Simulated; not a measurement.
**TaNH+ (triplet): PBE, BLYP, r2SCAN, B97M-V, PBE0, B3LYP, wB97M-V, B2PLYP over vertical gaps between states, def2-QZVPP**

Aim: run TaNH+ (triplet) with these functionals over vertical gaps between states, and hold them against the top wave-function level at the same points.

Program: an electronic-structure code, Gaussian basis. Level of theory: def2-QZVPP, all electrons in the functionals, frozen cores in the correlation of double hybrids and RPA. These are calculated values, not measurements.

The runs, in order: PBE, BLYP, r2SCAN, B97M-V, PBE0, B3LYP, wB97M-V, B2PLYP, at charge 1, triplet; charge 1, singlet; charge 1, quintet.

2 further runs of the same task are left out: 2 set aside as unsound or not needed. Runs told in other sessions of the task aren't counted.

**1. The geometry**

The geometry is a PBE0/def2-TZVP stationary point (not a proven minimum). No spin-orbit coupling is included. Elements past krypton take def2 core potentials.

3 atoms, charge 1, spin multiplicity 3.

Atoms are counted from 1 here; the program's logs count them from 0.

Bond lengths: Ta1–N2 1.709 Å, N2–H3 1.016 Å. Angles: Ta1–N2–H3 180.0°.

No dispersion term is added; B97M-V, wB97M-V hold VV10 nonlocal correlation. B3LYP takes the VWN-RPA correlation.

The geometry shown and the zero of energy belong to the point charge 1, triplet. The yardstick, UCCSD(T), and other wave-function levels (R restricted, U unrestricted, valence and pair active spaces) come from earlier runs.

**2. PBE, charge 1, triplet**

in.yaml

```yaml
crystal:
  periodic: [false, false, false]
  atoms:
    - {symbol: Ta, position_ang: [0.000000, 0.000000, 1.477728]}
    - {symbol: N, position_ang: [0.000000, 0.000000, -0.230873]}
    - {symbol: H, position_ang: [0.000000, 0.000000, -1.246855]}
basis:
  gaussian: {orbitals: "def2-QZVPP.json"}
total_charge: 1
magnetization: {spin_polarized: true, initial_magnetization: 2}
hamiltonian: {xc: {name: PBE}}
output: {orbitals: {seedname: orbitals}}
```

Command:

```bash
dft run in.yaml --threads 2 --pin off --events-out ev --progress --plain --max-ram 24576MiB --backend cuda --devices 0, --max-vram 18GiB
```

Output:

```text
Functional definition: PBE
  name "PBE"
  cite "Perdew, Burke & Ernzerhof, Phys. Rev. Lett. 77, 3865 (1996) doi:10.1103/PhysRevLett.77.3865"
  parent pbe
  parameter kappa = 0.804
  parameter beta = 0.06672455060314922
  exchange = pbe_x(kappa = kappa, mu = beta*pi^2/3)
  correlation = pbe_c(beta = beta)
627 factors; their error is unknown
mean field evaluation 1: about -3010.1987 eV, gradient 9.9e1 eV
mean field evaluation 2: about -2678.3957 eV, gradient 1.8e2 eV
mean field evaluation 4: about -3045.3702 eV, gradient 2.5e1 eV
mean field evaluation 8: about -3048.2414 eV, gradient 9.4e-1 eV
mean field evaluation 16: about -3048.2426 eV, gradient 1.3e-4 eV
mean field evaluation 32: about -3048.2408 eV, gradient 1.5e-1 eV
mean field -3048.24258425 eV, -112.0208487981 hartree, gradient 2.8e-5 eV, S^2 2.016155; 2 other end points of the search recorded, 0 dependent functions left out
reference -3048.24262412 eV, -112.0208502634 hartree; 11, 9 occupied and 157, 159 virtual orbitals, 627 factors
Total energy: -3048.24262412 eV, -112.0208502634 hartree
```

Run time: 4.8 s. Hardware: 1 × H100 (card shared with other runs) with 2 threads of AMD EPYC 7R13, shared host; peak host memory 0.79 GiB.

From the report: ⟨S²⟩ of the determinant 2.016 (pure triplet: 2.00).

**3. PBE, charge 1, singlet**

Changes to in.yaml since step 2:

```diff
@@ -9,3 +9,3 @@
 total_charge: 1
-magnetization: {spin_polarized: true, initial_magnetization: 2}
+magnetization: {spin_polarized: true, initial_magnetization: 0}
 hamiltonian: {xc: {name: PBE}}
```

Launched as before.

Output, shortened:

```text
Functional definition: PBE
  name "PBE"
  cite "Perdew, Burke & Ernzerhof, Phys. Rev. Lett. 77, 3865 (1996) doi:10.1103/PhysRevLett.77.3865"
  parent pbe
[...]
627 factors; their error is unknown
[...]
mean field -3048.18640995 eV, -112.0187844307 hartree, gradient 1.1e-5 eV, S^2 0.890077; 10 other end points of the search recorded, 0 dependent functions left out
reference -3048.18644516 eV, -112.0187857248 hartree; 10, 10 occupied and 158, 158 virtual orbitals, 627 factors
Total energy: -3048.18644516 eV, -112.0187857248 hartree
```

Run time: 22 s. Hardware: 1 × H100 (card shared with other runs) with 2 threads of AMD EPYC 7R13, shared host; peak host memory 0.82 GiB.

From the report: ⟨S²⟩ of the determinant 0.890 (pure singlet: 0.00). The determinant of PBE (⟨S²⟩ 0.89) is far from a pure spin state, so its energy mixes those of several spin states; that is harmless only where they are near-degenerate.

From charge 1, triplet: +1.3 kcal/mol.

**4. PBE, charge 1, quintet**

Changes to in.yaml since step 3:

```diff
@@ -9,3 +9,3 @@
 total_charge: 1
-magnetization: {spin_polarized: true, initial_magnetization: 0}
+magnetization: {spin_polarized: true, initial_magnetization: 4}
 hamiltonian: {xc: {name: PBE}}
```

Same command.

Output:

```text
Functional definition: PBE
  name "PBE"
  cite "Perdew, Burke & Ernzerhof, Phys. Rev. Lett. 77, 3865 (1996) doi:10.1103/PhysRevLett.77.3865"
  parent pbe
  parameter kappa = 0.804
  parameter beta = 0.06672455060314922
  exchange = pbe_x(kappa = kappa, mu = beta*pi^2/3)
  correlation = pbe_c(beta = beta)
627 factors; their error is unknown
mean field evaluation 1: about -3027.4693 eV, gradient 6.7e1 eV
mean field evaluation 2: about -2915.6449 eV, gradient 1.4e2 eV
mean field evaluation 4: about -3043.6289 eV, gradient 1.5e1 eV
mean field evaluation 8: about -3044.8108 eV, gradient 1.2e-1 eV
mean field evaluation 16: about -3044.5497 eV, gradient 7.6e0 eV
mean field evaluation 32: about -3043.6685 eV, gradient 1.8e-1 eV
mean field evaluation 64: about -3043.4541 eV, gradient 7.4e0 eV
mean field -3044.81082004 eV, -111.8947337897 hartree, gradient 2.7e-5 eV, S^2 6.004857; 11 other end points of the search recorded, 0 dependent functions left out
reference -3044.81086095 eV, -111.8947352929 hartree; 12, 8 occupied and 156, 160 virtual orbitals, 627 factors
Total energy: -3044.81086095 eV, -111.8947352929 hartree
```

Run time: 9.5 s. Hardware: 1 × H100 (card shared with other runs) with 2 threads of AMD EPYC 7R13, shared host; peak host memory 0.81 GiB.

From the report: ⟨S²⟩ of the determinant 6.005 (pure quintet: 6.00).

From charge 1, triplet: +79.1 kcal/mol.

**5. BLYP, charge 1, triplet**

Changes to in.yaml since step 4:

```diff
@@ -9,4 +9,3 @@
 total_charge: 1
-magnetization: {spin_polarized: true, initial_magnetization: 4}
-hamiltonian: {xc: {name: PBE}}
-output: {orbitals: {seedname: orbitals}}
+magnetization: {spin_polarized: true, initial_magnetization: 2}
+hamiltonian: {xc: {name: BLYP}}
```

Launched as before.

Output:

```text
Functional definition: BLYP
  name "BLYP"
  cite "Becke, Phys. Rev. A 38, 3098 (1988) doi:10.1103/PhysRevA.38.3098"
  cite "Lee, Yang & Parr, Phys. Rev. B 37, 785 (1988) doi:10.1103/PhysRevB.37.785"
  parameter beta = 0.0042
  parameter a = 0.04918
  parameter b = 0.132
  parameter c = 0.2533
  parameter d = 0.349
  exchange = b88_x(beta = beta)
  correlation = lyp_c(a = a, b = b, c = c, d = d)
627 factors; their error is unknown
mean field evaluation 1: about -3008.4674 eV, gradient 1.0e2 eV
mean field evaluation 2: about -2672.7119 eV, gradient 1.8e2 eV
mean field evaluation 4: about -3034.0145 eV, gradient 5.3e1 eV
mean field evaluation 8: about -3048.5247 eV, gradient 1.7e0 eV
mean field evaluation 16: about -3048.5349 eV, gradient 2.5e-3 eV
mean field evaluation 32: about -3048.4228 eV, gradient 5.5e0 eV
mean field -3048.53488977 eV, -112.0315908277 hartree, gradient 5.4e-5 eV, S^2 2.009353; 2 other end points of the search recorded, 0 dependent functions left out
reference -3048.53514440 eV, -112.0316001853 hartree; 11, 9 occupied and 157, 159 virtual orbitals, 627 factors
Total energy: -3048.53514440 eV, -112.0316001853 hartree
```

Run time: 6 s. Hardware: 1 × H100 (card shared with other runs) with 2 threads of AMD EPYC 7R13, shared host; peak host memory 0.79 GiB.

From the report: ⟨S²⟩ of the determinant 2.009 (pure triplet: 2.00).

**6. BLYP, charge 1, singlet**

Changes to in.yaml since step 5:

```diff
@@ -9,3 +9,3 @@
 total_charge: 1
-magnetization: {spin_polarized: true, initial_magnetization: 2}
+magnetization: {spin_polarized: true, initial_magnetization: 0}
 hamiltonian: {xc: {name: BLYP}}
```

The command is unchanged.

Output, shortened:

```text
Functional definition: BLYP
  name "BLYP"
  cite "Becke, Phys. Rev. A 38, 3098 (1988) doi:10.1103/PhysRevA.38.3098"
  cite "Lee, Yang & Parr, Phys. Rev. B 37, 785 (1988) doi:10.1103/PhysRevB.37.785"
[...]
627 factors; their error is unknown
[...]
mean field -3048.55701287 eV, -112.0324038369 hartree, gradient 1.8e-5 eV, S^2 0.852872; 11 other end points of the search recorded, 0 dependent functions left out
reference -3048.55726290 eV, -112.0324130251 hartree; 10, 10 occupied and 158, 158 virtual orbitals, 627 factors
Total energy: -3048.55726290 eV, -112.0324130251 hartree
```

Wall time 23 s (1 × H100 (card shared with other runs) with 2 threads of AMD EPYC 7R13, shared host); peak host memory 0.82 GiB.

From the report: ⟨S²⟩ of the determinant 0.853 (pure singlet: 0.00). The determinant of BLYP (⟨S²⟩ 0.85) is far from a pure spin state, so its energy mixes those of several spin states; that is harmless only where they are near-degenerate.

From charge 1, triplet: -0.5 kcal/mol.

**7. BLYP, charge 1, quintet**

Changes to in.yaml since step 6:

```diff
@@ -9,3 +9,3 @@
 total_charge: 1
-magnetization: {spin_polarized: true, initial_magnetization: 0}
+magnetization: {spin_polarized: true, initial_magnetization: 4}
 hamiltonian: {xc: {name: BLYP}}
```

Same command.

Output, shortened:

```text
Functional definition: BLYP
  name "BLYP"
  cite "Becke, Phys. Rev. A 38, 3098 (1988) doi:10.1103/PhysRevA.38.3098"
  cite "Lee, Yang & Parr, Phys. Rev. B 37, 785 (1988) doi:10.1103/PhysRevB.37.785"
[...]
627 factors; their error is unknown
[...]
mean field -3044.96667077 eV, -111.9004611982 hartree, gradient 3.7e-5 eV, S^2 6.002937; 13 other end points of the search recorded, 0 dependent functions left out
reference -3044.96692415 eV, -111.9004705098 hartree; 12, 8 occupied and 156, 160 virtual orbitals, 627 factors
Total energy: -3044.96692415 eV, -111.9004705098 hartree
```

It took 7 s on 1 × H100 (card shared with other runs) with 2 threads of AMD EPYC 7R13, shared host; peak host memory 0.8 GiB.

From the report: ⟨S²⟩ of the determinant 6.003 (pure quintet: 6.00).

From charge 1, triplet: +82.3 kcal/mol.

**8. r2SCAN, charge 1, triplet**

Changes to in.yaml since step 7:

```diff
@@ -9,3 +9,3 @@
 total_charge: 1
-magnetization: {spin_polarized: true, initial_magnetization: 4}
-hamiltonian: {xc: {name: BLYP}}
+magnetization: {spin_polarized: true, initial_magnetization: 2}
+hamiltonian: {xc: {name: r2SCAN}}
```

Same command.

Output:

```text
Functional definition: r2SCAN
  name "r2SCAN"
  cite "Furness, Kaplan, Ning, Perdew & Sun, J. Phys. Chem. Lett. 11, 8208 (2020) doi:10.1021/acs.jpclett.0c02405"
  cite "Furness, Kaplan, Ning, Perdew & Sun, J. Phys. Chem. Lett. 11, 9248 (2020) doi:10.1021/acs.jpclett.0c03077"
  parent r2scan
  parameter k0 = 0.174
  parameter k1 = 0.065
  parameter a1 = 4.9479
  exchange = r2scan_x(k0 = k0, k1 = k1, a1 = a1)
  correlation = r2scan_c
627 factors; their error is unknown
mean field evaluation 1: about -3015.7051 eV, gradient 9.2e1 eV
mean field evaluation 2: about -2708.8081 eV, gradient 1.9e2 eV
mean field evaluation 4: about -3045.6085 eV, gradient 2.7e1 eV
mean field evaluation 8: about -3049.0944 eV, gradient 3.2e-1 eV
mean field evaluation 16: about -3049.0916 eV, gradient 3.3e-4 eV
mean field evaluation 32: about -3049.0886 eV, gradient 1.2e-1 eV
mean field -3049.09164779 eV, -112.0520513077 hartree, gradient 3.5e-5 eV, S^2 2.029162; 4 other end points of the search recorded, 0 dependent functions left out
reference -3049.09166133 eV, -112.0520518052 hartree; 11, 9 occupied and 157, 159 virtual orbitals, 627 factors
Total energy: -3049.09166133 eV, -112.0520518052 hartree
```

Wall time 4.8 s (1 × H100 (card shared with other runs) with 2 threads of AMD EPYC 7R13, shared host); peak host memory 0.82 GiB.

From the report: ⟨S²⟩ of the determinant 2.029 (pure triplet: 2.00).

**9. r2SCAN, charge 1, singlet**

Changes to in.yaml since step 8:

```diff
@@ -9,3 +9,3 @@
 total_charge: 1
-magnetization: {spin_polarized: true, initial_magnetization: 2}
+magnetization: {spin_polarized: true, initial_magnetization: 0}
 hamiltonian: {xc: {name: r2SCAN}}
```

Same command.

Output, shortened:

```text
Functional definition: r2SCAN
  name "r2SCAN"
  cite "Furness, Kaplan, Ning, Perdew & Sun, J. Phys. Chem. Lett. 11, 8208 (2020) doi:10.1021/acs.jpclett.0c02405"
  cite "Furness, Kaplan, Ning, Perdew & Sun, J. Phys. Chem. Lett. 11, 9248 (2020) doi:10.1021/acs.jpclett.0c03077"
  parent r2scan
[...]
627 factors; their error is unknown
[...]
mean field -3048.92519632 eV, -112.0459343290 hartree, gradient 1.6e-5 eV, S^2 0.969703; 12 other end points of the search recorded, 0 dependent functions left out
reference -3048.92520935 eV, -112.0459348078 hartree; 10, 10 occupied and 158, 158 virtual orbitals, 627 factors
Total energy: -3048.92520935 eV, -112.0459348078 hartree
```

Run time: 22 s. Hardware: 1 × H100 (card shared with other runs) with 2 threads of AMD EPYC 7R13, shared host; peak host memory 0.87 GiB.

From the report: ⟨S²⟩ of the determinant 0.970 (pure singlet: 0.00). The determinant of r2SCAN (⟨S²⟩ 0.97) is far from a pure spin state, so its energy mixes those of several spin states; that is harmless only where they are near-degenerate.

From charge 1, triplet: +3.8 kcal/mol.

**10. r2SCAN, charge 1, quintet**

Changes to in.yaml since step 9:

```diff
@@ -9,3 +9,3 @@
 total_charge: 1
-magnetization: {spin_polarized: true, initial_magnetization: 0}
+magnetization: {spin_polarized: true, initial_magnetization: 4}
 hamiltonian: {xc: {name: r2SCAN}}
```

The command is unchanged.

Output, shortened:

```text
Functional definition: r2SCAN
  name "r2SCAN"
  cite "Furness, Kaplan, Ning, Perdew & Sun, J. Phys. Chem. Lett. 11, 8208 (2020) doi:10.1021/acs.jpclett.0c02405"
  cite "Furness, Kaplan, Ning, Perdew & Sun, J. Phys. Chem. Lett. 11, 9248 (2020) doi:10.1021/acs.jpclett.0c03077"
  parent r2scan
[...]
627 factors; their error is unknown
[...]
mean field -3045.95633774 eV, -111.9368307886 hartree, gradient 4.2e-6 eV, S^2 6.008543; 9 other end points of the search recorded, 0 dependent functions left out
reference -3045.95635100 eV, -111.9368312757 hartree; 12, 8 occupied and 156, 160 virtual orbitals, 627 factors
Total energy: -3045.95635100 eV, -111.9368312757 hartree
```

Wall time 12 s (1 × H100 (card shared with other runs) with 2 threads of AMD EPYC 7R13, shared host); peak host memory 0.84 GiB.

From the report: ⟨S²⟩ of the determinant 6.009 (pure quintet: 6.00).

From charge 1, triplet: +72.3 kcal/mol.

**11. B97M-V, charge 1, triplet**

Changes to in.yaml since step 10:

```diff
@@ -9,3 +9,3 @@
 total_charge: 1
-magnetization: {spin_polarized: true, initial_magnetization: 4}
-hamiltonian: {xc: {name: r2SCAN}}
+magnetization: {spin_polarized: true, initial_magnetization: 2}
+hamiltonian: {xc: {name: B97M-V}}
```

Same command.

Output, shortened:

```text
Functional definition: B97M-V
  name "B97M-V"
  cite "Mardirossian & Head-Gordon, J. Chem. Phys. 142, 074111 (2015) doi:10.1063/1.4907719"
  cite "Becke, J. Chem. Phys. 107, 8554 (1997) doi:10.1063/1.475007"
  cite "Vydrov & Van Voorhis, J. Chem. Phys. 133, 244103 (2010) doi:10.1063/1.3521275"
  # Of w^i u^j: cxij and so on, Table III.
[...]
  gx(w, u) = cx00 + cx01*u + cx02*u^2 + (cx10 + cx11*u)*w
  gss(w, u) = css00 + css02*u^2 + css10*w + (css32*w^3 + css42*w^4)*u^2
  gos(w, u) = cos00 + cos01*u + cos03*u^3 + cos10*w + cos32*w^3*u^2
[...]
      + integral(e_c_pw_mod_opposite_spin*gos(b97_w_opposite, b97_u_opposite)) + vv10(b, c)
627 factors; their error is unknown
[...]
mean field -3048.79690174 eV, -112.0412195900 hartree, gradient 5.4e-5 eV, S^2 2.029057; 2 other end points of the search recorded, 0 dependent functions left out
reference -3048.79695971 eV, -112.0412217205 hartree; 11, 9 occupied and 157, 159 virtual orbitals, 627 factors
Total energy: -3048.79695971 eV, -112.0412217205 hartree
```

Run time: 5.5 s. Hardware: 1 × H100 (card shared with other runs) with 2 threads of AMD EPYC 7R13, shared host; peak host memory 0.93 GiB.

From the report: ⟨S²⟩ of the determinant 2.029 (pure triplet: 2.00).

**12. B97M-V, charge 1, singlet**

Changes to in.yaml since step 11:

```diff
@@ -9,3 +9,3 @@
 total_charge: 1
-magnetization: {spin_polarized: true, initial_magnetization: 2}
+magnetization: {spin_polarized: true, initial_magnetization: 0}
 hamiltonian: {xc: {name: B97M-V}}
```

Same command.

Output, shortened:

```text
Functional definition: B97M-V
  name "B97M-V"
  cite "Mardirossian & Head-Gordon, J. Chem. Phys. 142, 074111 (2015) doi:10.1063/1.4907719"
  cite "Becke, J. Chem. Phys. 107, 8554 (1997) doi:10.1063/1.475007"
  cite "Vydrov & Van Voorhis, J. Chem. Phys. 133, 244103 (2010) doi:10.1063/1.3521275"
  # Of w^i u^j: cxij and so on, Table III.
[...]
  gx(w, u) = cx00 + cx01*u + cx02*u^2 + (cx10 + cx11*u)*w
  gss(w, u) = css00 + css02*u^2 + css10*w + (css32*w^3 + css42*w^4)*u^2
  gos(w, u) = cos00 + cos01*u + cos03*u^3 + cos10*w + cos32*w^3*u^2
[...]
      + integral(e_c_pw_mod_opposite_spin*gos(b97_w_opposite, b97_u_opposite)) + vv10(b, c)
627 factors; their error is unknown
[...]
mean field -3048.46069610 eV, -112.0288642607 hartree, gradient 9.9e-6 eV, S^2 0.932182; 8 other end points of the search recorded, 0 dependent functions left out
reference -3048.46074794 eV, -112.0288661658 hartree; 10, 10 occupied and 158, 158 virtual orbitals, 627 factors
Total energy: -3048.46074794 eV, -112.0288661658 hartree
```

Run time: 34 s. Hardware: 1 × H100 (card shared with other runs) with 2 threads of AMD EPYC 7R13, shared host; peak host memory 0.95 GiB.

From the report: ⟨S²⟩ of the determinant 0.932 (pure singlet: 0.00). The determinant of B97M-V (⟨S²⟩ 0.93) is far from a pure spin state, so its energy mixes those of several spin states; that is harmless only where they are near-degenerate.

From charge 1, triplet: +7.8 kcal/mol.

**13. B97M-V, charge 1, quintet**

Changes to in.yaml since step 12:

```diff
@@ -9,3 +9,3 @@
 total_charge: 1
-magnetization: {spin_polarized: true, initial_magnetization: 0}
+magnetization: {spin_polarized: true, initial_magnetization: 4}
 hamiltonian: {xc: {name: B97M-V}}
```

Launched as before.

Output, shortened:

```text
Functional definition: B97M-V
  name "B97M-V"
  cite "Mardirossian & Head-Gordon, J. Chem. Phys. 142, 074111 (2015) doi:10.1063/1.4907719"
  cite "Becke, J. Chem. Phys. 107, 8554 (1997) doi:10.1063/1.475007"
  cite "Vydrov & Van Voorhis, J. Chem. Phys. 133, 244103 (2010) doi:10.1063/1.3521275"
  # Of w^i u^j: cxij and so on, Table III.
[...]
  gx(w, u) = cx00 + cx01*u + cx02*u^2 + (cx10 + cx11*u)*w
  gss(w, u) = css00 + css02*u^2 + css10*w + (css32*w^3 + css42*w^4)*u^2
  gos(w, u) = cos00 + cos01*u + cos03*u^3 + cos10*w + cos32*w^3*u^2
[...]
      + integral(e_c_pw_mod_opposite_spin*gos(b97_w_opposite, b97_u_opposite)) + vv10(b, c)
627 factors; their error is unknown
[...]
mean field -3045.48741914 eV, -111.9195983480 hartree, gradient 1.6e-5 eV, S^2 6.007093; 13 other end points of the search recorded, 0 dependent functions left out
reference -3045.48747999 eV, -111.9196005839 hartree; 12, 8 occupied and 156, 160 virtual orbitals, 627 factors
Total energy: -3045.48747999 eV, -111.9196005839 hartree
```

It took 37 s on 1 × H100 (card shared with other runs) with 2 threads of AMD EPYC 7R13, shared host; peak host memory 0.95 GiB.

From the report: ⟨S²⟩ of the determinant 6.007 (pure quintet: 6.00).

From charge 1, triplet: +76.3 kcal/mol.

**14. PBE0, charge 1, triplet**

Changes to in.yaml since step 13:

```diff
@@ -9,3 +9,4 @@
 total_charge: 1
-magnetization: {spin_polarized: true, initial_magnetization: 4}
-hamiltonian: {xc: {name: B97M-V}}
+magnetization: {spin_polarized: true, initial_magnetization: 2}
+hamiltonian: {xc: {name: PBE0}}
+output: {orbitals: {seedname: orbitals}}
```

The command is unchanged.

Output:

```text
Functional definition: PBE0
  name "PBE0"
  cite "Adamo & Barone, J. Chem. Phys. 110, 6158 (1999) doi:10.1063/1.478522"
  cite "Perdew, Burke & Ernzerhof, Phys. Rev. Lett. 77, 3865 (1996) doi:10.1103/PhysRevLett.77.3865"
  parent pbe
  parameter a = 0.25
  parameter kappa = 0.804
  parameter beta = 0.06672455060314922
  exchange = (1 - a)*pbe_x(kappa = kappa, mu = beta*pi^2/3) + a*exact_x
  correlation = pbe_c(beta = beta)
706 factors; their error is unknown
mean field evaluation 1: about -3017.1333 eV, gradient 8.7e1 eV
mean field evaluation 2: about -2753.0217 eV, gradient 1.9e2 eV
mean field evaluation 4: about -3044.8518 eV, gradient 2.1e1 eV
mean field evaluation 8: about -3046.9587 eV, gradient 1.7e-1 eV
mean field evaluation 16: about -3046.9725 eV, gradient 1.2e-4 eV
mean field -3046.97253076 eV, -111.9741751934 hartree, gradient 2.5e-5 eV, S^2 2.025289; 1 other end points of the search recorded, 0 dependent functions left out
reference -3046.97256007 eV, -111.9741762704 hartree; 11, 9 occupied and 157, 159 virtual orbitals, 706 factors
Total energy: -3046.97256007 eV, -111.9741762704 hartree
```

It took 2.8 s on 1 × H100 (card shared with other runs) with 2 threads of AMD EPYC 7R13, shared host; peak host memory 0.81 GiB.

From the report: ⟨S²⟩ of the determinant 2.025 (pure triplet: 2.00).

[end of part 1 of 2]
